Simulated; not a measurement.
# Ti2O3: biaxial against axial strain, part 2 of 2

This session takes Ti2O3 and sets out to map the energy over biaxial and axial strain.

DFT r2SCAN, scalar-relativistic, plane waves, PAW.

### Step 13. At p = -0.050, q = 0.025

Contents of input.yaml:

```yaml
crystal:
  lattice:
    - [4.8987651881, 0.0, -0.006551652]
    - [0.0, 2.8574240873, 0.0]
    - [-1.4075233664, 0.0, 7.250799187]
  atoms:
    - { symbol: Ti, position: [0.1584604163, 0.25, 0.660141765] }
    - { symbol: Ti, position: [0.2680205332, 0.25, 0.0229670241] }
    - { symbol: Ti, position: [0.7319794668, 0.75, 0.9770329759] }
    - { symbol: Ti, position: [0.8415395837, 0.75, 0.339858235] }
    - { symbol: O, position: [0.0586514813, 0.75, 0.8485841424] }
    - { symbol: O, position: [0.2101914214, 0.75, 0.5064146484] }
    - { symbol: O, position: [0.5163637872, 0.25, 0.8330665576] }
    - { symbol: O, position: [0.4836362128, 0.75, 0.1669334424] }
    - { symbol: O, position: [0.7898085786, 0.25, 0.4935853516] }
    - { symbol: O, position: [0.9413485187, 0.25, 0.1514158576] }
basis:
  ecutwfc: 500
kpoints:
  mp_grid: { grid: [8, 12, 6] }
hamiltonian:
  xc: r2scan
scf:
  occupations: { method: gaussian, width: 0.03 }
output:
  forces: true
  stress: true
  eigenvalues: true
  write_density: true
  write_potential: true
  elf: true
  volumetric_format: npy
```

On the command line:

```
$ dft run input.yaml --threads 2 --pin off --max-ram 5120MiB --backend cpu --events-out ev --progress --plain --runs-dir out
```

Log:

```text
[... 37 lines left out ...]
SCF 1 converged in 9 iterations: F = -13443.309465 eV  dr2 = 7.46e-8
SCF converged after 9 iterations
Free energy (F): -13443.309465 eV
Harris-Foulkes:  -13443.309465 eV  (|F-HF|=1.56e-8)
Internal energy: -13443.309002 eV  (E = F + TS)
E sigma→0 (E₀):  -13443.309234 eV
Entropy (-TS):   -0.000463 eV (-0.046 meV/atom)
Fermi energy:    13.818728 eV
--- Per-component energies (eV) ---
  E_band       = -698.155618
  E_kinetic    = 2180.370243
  E_local      = -6043.133859  (includes V_loc(G=0)·N_el)
  E_nonlocal   = 309.236287
  E_hartree    = 2450.978398
  E_xc         = -823.473386
  E_vxc        = -1181.110605  (∫ρ·V_xc dr)
  E_paw        = -5188.373398  (= ΣΔE_a)
  E_vpaw       = -942.970773  (= ΣTr[D̂ρ^β])
  E_aug_tail   = 0.006423  (compensation charges beyond the density's cutoff)
  E_vtau       = 77.480458  (kinetic-family band-sum trace: ∫τ·v_τ [+ j·A + Jᵃ·Aᵃ] dr)
  E_ewald      = -6327.714235
  E_core_change = -1.205474  (= ΣΔE_core)
  E_smearing   = -0.000463  (= −TS)
  E_closure    = 0.000000  (closes the sum)
  Σ components = -13443.309465   (vs F -13443.309465, Δ=0.00e0)
--- Forces (eV/Å), atoms counted from 1 ---
  atom   1  Ti    -0.09235143     0.00000000     0.72111790
  atom   2  Ti    -0.10477728    -0.00000000    -0.38377145
  atom   3  Ti     0.10477728     0.00000000     0.38377145
  atom   4  Ti     0.09235143    -0.00000000    -0.72111790
  atom   5  O     -0.02118627    -0.00000000    -0.85245706
  atom   6  O      1.33832822    -0.00000000    -0.48468253
  atom   7  O      0.14944921    -0.00000000    -0.94840410
  atom   8  O     -0.14944921     0.00000000     0.94840410
  atom   9  O     -1.33832822     0.00000000     0.48468253
  atom  10  O      0.02118627     0.00000000     0.85245706
  max |Σ_I F_I| component: 2.22e-16 eV/Å
--- Stress (GPa, compression-positive) ---
       19.865710      -0.000000       1.047623
       -0.000000      25.822151       0.000000
        1.047622       0.000000      12.029409
  P = ⅓ Tr σ = 19.2391 GPa (192.391 kbar)
--- Band table (eV; the first three rows and the last of 182) ---
  k-point 0: bands = ["-47.2724", "-47.2226", "-46.5893", "-46.4586", "-22.7804", "-22.5738", "-22.5532", "-22.4747", "-22.4429", "-22.3738", "-22.3668", "-21.7613", "-21.7176", "-21.5827", "-21.5760", "-21.5746", "-9.2698", "-8.4414", "-7.9101", "-7.6134", "-7.5732", "-7.0812", "4.6223", "4.9324", "5.6980", "5.7332", "5.9690", "6.3321", "6.4701", "6.4990", "7.0635", "7.2718", "7.3937", "7.8090", "7.9864", "8.2628", "8.5661", "8.8839", "9.1657", "9.5012", "12.6676", "12.8139", "14.1070", "14.1254", "14.2868", "14.3245", "14.9800", "15.1187", "15.1731", "15.8115", "16.0408", "16.1746"]
  k-point 1: bands = ["-47.2721", "-47.2229", "-46.5893", "-46.4586", "-22.7937", "-22.5967", "-22.5296", "-22.4460", "-22.4426", "-22.3742", "-22.3729", "-21.7612", "-21.7337", "-21.5827", "-21.5787", "-21.5659", "-9.2376", "-8.4468", "-8.0300", "-7.6103", "-7.4973", "-7.0642", "4.5916", "4.8094", "5.6065", "6.0020", "6.0876", "6.3261", "6.4078", "6.5509", "7.0300", "7.3122", "7.3677", "7.7748", "7.9135", "8.3496", "8.4982", "8.8850", "9.1084", "9.4848", "12.6023", "12.9648", "14.1171", "14.1577", "14.3063", "14.3070", "14.9106", "14.9675", "15.3185", "15.8289", "16.0421", "16.1700"]
  k-point 2: bands = ["-47.2716", "-47.2234", "-46.5891", "-46.4587", "-22.8167", "-22.6189", "-22.4967", "-22.4420", "-22.4020", "-22.3835", "-22.3749", "-21.7652", "-21.7611", "-21.5827", "-21.5794", "-21.5556", "-9.1609", "-8.4850", "-8.1685", "-7.6626", "-7.3688", "-7.0344", "4.5346", "4.6264", "5.6816", "6.0880", "6.2640", "6.3506", "6.4794", "6.5869", "7.0648", "7.3444", "7.4198", "7.7152", "7.7758", "8.1394", "8.5268", "8.9567", "8.9916", "9.4609", "12.5452", "13.1988", "14.1586", "14.1878", "14.2705", "14.3990", "14.6468", "14.9226", "15.4325", "15.8603", "16.0445", "16.1573"]
  k-point 181: bands = ["-47.1848", "-47.1848", "-46.4628", "-46.4628", "-23.0752", "-23.0752", "-22.5649", "-22.5649", "-22.3935", "-22.3935", "-22.3580", "-22.3580", "-21.7529", "-21.7529", "-21.5414", "-21.5414", "-8.4669", "-8.4669", "-7.6018", "-7.6018", "-7.1566", "-7.1566", "4.5095", "4.5095", "5.3352", "5.3352", "6.1908", "6.1908", "6.6158", "6.6158", "6.9771", "6.9771", "7.3381", "7.3381", "7.9911", "7.9911", "8.2639", "8.2639", "9.0441", "9.0441", "12.5225", "12.5225", "14.3101", "14.3101", "14.7821", "14.7821", "15.4190", "15.4190", "16.0037", "16.0037", "16.1718", "16.1718"]
```

It took 47 s on 2 threads of Intel Xeon 6975P-C (Granite Rapids), shared host; peak memory 1.2 GiB.

Density in a lattice plane of the grid's cell (edges 4.90 and 7.39 Å, at 0.250 of the third edge), which holds Ti and O.

Ten even steps from ' ' (0.01 e/Å³) to '@' (9.59 e/Å³):
```
    ..--==--..                  
              ..----..          
            ..==****::          
            ..==**==..          
    ::::..    ..::..            
  --##%%++..                    
..**@@@@**..                    
..--**++::                      
    ..                ..--==::..
                      ::**##==..
                      ::++==::  
                        ....    
                                
                                
..                            ..
==..                        ::==
++::                      ..++##
--..  ..--==::            ..--==
    ..++@@@@==              ....
    ::##@@%%==                  
```
Columns run along the first of these edges and rows up along the second, over one cell in 16 and 20 even steps from the bottom left corner. Atoms in the plane (fractional): Ti at (0.16, 0.66), Ti at (0.27, 0.02), O at (0.52, 0.83), O at (0.79, 0.49), O at (0.94, 0.15).

ELF in the same plane.

Values, 12 rows by 8 columns:
```
0.06 0.16 0.51 0.20 0.78 0.74 0.24 0.09
0.08 0.17 0.24 0.75 0.35 0.80 0.36 0.04
0.04 0.53 0.44 0.49 0.84 0.68 0.07 0.02
0.46 0.14 0.59 0.13 0.31 0.04 0.13 0.17
0.20 0.66 0.35 0.03 0.02 0.39 0.81 0.80
0.30 0.07 0.05 0.03 0.06 0.78 0.54 0.72
0.18 0.04 0.03 0.01 0.10 0.71 0.79 0.73
0.15 0.05 0.01 0.01 0.02 0.17 0.29 0.14
0.79 0.55 0.05 0.04 0.04 0.03 0.14 0.69
0.63 0.65 0.10 0.11 0.06 0.04 0.51 0.69
0.81 0.15 0.61 0.58 0.07 0.08 0.52 0.80
0.15 0.58 0.11 0.60 0.13 0.19 0.12 0.36
```
Columns run along the first of these edges and rows up along the second, over one cell in 8 and 12 even steps from the bottom left corner. Atoms in the plane (fractional): Ti at (0.16, 0.66), Ti at (0.27, 0.02), O at (0.52, 0.83), O at (0.79, 0.49), O at (0.94, 0.15).

Both are smooth fields of the valence electrons: close to the nuclei they are not physical.

The highest ELF values outside the cores: 0.85 in the shell around O, 0.6 Å from O; 0.85 beside O, off the lines to its neighbours, 0.6 Å from O.

### Step 14. Point p = -0.025, q = -0.050

input.yaml, as its differences from that of step 13:

```diff
@@ -2,5 +2,5 @@
   lattice:
-    - [4.8987651881, 0.0, -0.006551652]
-    - [0.0, 2.8574240873, 0.0]
-    - [-1.4075233664, 0.0, 7.250799187]
+    - [5.0276800614, 0.0, -0.0060722628]
+    - [0.0, 2.932619458, 0.0]
+    - [-1.444563455, 0.0, 6.720252905]
   atoms:
@@ -28,5 +28 @@
   eigenvalues: true
-  write_density: true
-  write_potential: true
-  elf: true
-  volumetric_format: npy
```

On the command line:

```
$ dft run input.yaml --threads 2 --pin off --max-ram 5120MiB --backend cpu --events-out ev --progress --plain --runs-dir out
```

Log, cut to the lines that bear on the results:

```text
Warning: RAYON_NUM_THREADS=2 ignored (pool sized by the plan → 2); use --threads N
[...]
Pseudopotentials: kind: paw
Pseudopotential: Ti, paw, valence charge 12, recommended cutoff 500 eV (meta_gga), Ti.paw
Pseudopotential: O, paw, valence charge 6, recommended cutoff 500 eV (meta_gga), O.paw
Functional definition: r2SCAN
[...]
Crystal: 10 atoms, lattice volume = 99.060 Å³
Basis set: ecut = 500 eV, 2519 PW (Γ), exchange–correlation on 160×96×216 points (64 copies of the dense FFT grid, shifted against one another)
Bands: 52, of which v1, the nominal top of the filled ones, is band 42 counted from 1 (41 counted from 0)
Symmetry: 4 space group operations
Space group: P21/m (ITA 11), of the structure as read, at distance tolerance 4.6e-5 Å
k-points: 182 of 576
[...]
SCF converged after 10 iterations
Free energy (F): -13443.060499 eV
[...]
E sigma→0 (E₀):  -13443.060499 eV
Fermi energy:    14.175558 eV
[...]
--- Forces (eV/Å), atoms counted from 1 ---
  atom   1  Ti    -0.19263488    -0.00000000     0.30011105
  atom   2  Ti    -0.35575550    -0.00000000     0.71358653
  atom   3  Ti     0.35575550     0.00000000    -0.71358653
  atom   4  Ti     0.19263488     0.00000000    -0.30011105
  atom   5  O     -0.29331713     0.00000000    -0.36095240
  atom   6  O      1.43312301     0.00000000    -1.05501506
  atom   7  O      0.61696620     0.00000000    -0.91288187
  atom   8  O     -0.61696620    -0.00000000     0.91288187
[...]
--- Stress (GPa, compression-positive) ---
       24.218671      -0.000000       2.547406
       -0.000000      27.797614      -0.000000
        2.547402      -0.000000      32.658468
  P = ⅓ Tr σ = 28.2249 GPa (282.249 kbar)
--- Band table (eV; the first three rows and the last of 182) ---
[...]
```

It took 35 s on 2 threads of Intel Xeon 6975P-C (Granite Rapids), shared host; peak memory 1.2 GiB.

### Step 15. Results of the scan

Energy above the undisturbed cell in meV/atom; points alike by symmetry are filled in, and a dash was not computed:

```csv
p \ q,-0.050,-0.025,0.000,0.025,0.050
-0.050,200.7,135.8,91.1,64.3,53.3
-0.025,89.2,–,–,–,–
0.000,32.8,–,0.0,–,27.5
0.025,–,–,–,–,–
0.050,52.7,–,72.7,–,144.8
```

Pressure in GPa:

| p \ q | -0.050 | -0.025 | 0.000 | 0.025 | 0.050 |
| --- | --- | --- | --- | --- | --- |
| -0.050 | 47.0 | 36.6 | 27.4 | 19.2 | 12.0 |
| -0.025 | 28.2 | – | – | – | – |
| 0.000 | 13.2 | – | 0.0 | – | -10.1 |
| 0.025 | – | – | – | – | – |
| 0.050 | -8.2 | – | -17.0 | – | -23.6 |

Gap on the mesh in eV:

| p \ q | -0.050 | -0.025 | 0.000 | 0.025 | 0.050 |
| --- | --- | --- | --- | --- | --- |
| -0.050 | 0.42 | 0.31 | 0.15 | 0.00 | 0.00 |
| -0.025 | 0.46 | – | – | – | – |
| 0.000 | 0.50 | – | 0.37 | – | 0.17 |
| 0.025 | – | – | – | – | – |
| 0.050 | 0.61 | – | 0.46 | – | 0.33 |

Where the gap reads zero, the mesh chosen for the insulator is on the coarse side.

### Step 16. Outcome

What follows sums up all 2 parts.

```
                         quantity                                        value
                    highest point  200.7 meV/atom at (p, q) = (-0.050, -0.050)
lowest point away from the origin              27.5 meV/atom at (0.000, 0.050)
```

In words: No computed point lies below the origin. At |p| = |q| = 0.050, points where p and q have the same sign cost 172.7 meV/atom on average, those of opposite sign 53.0: stretching in the plane is cheaper with a contraction along z. The gap on the mesh runs from 0.00 to 0.61 eV over the map. Spin polarisation is off in the runs that give these values; a magnetic solution could lie lower.
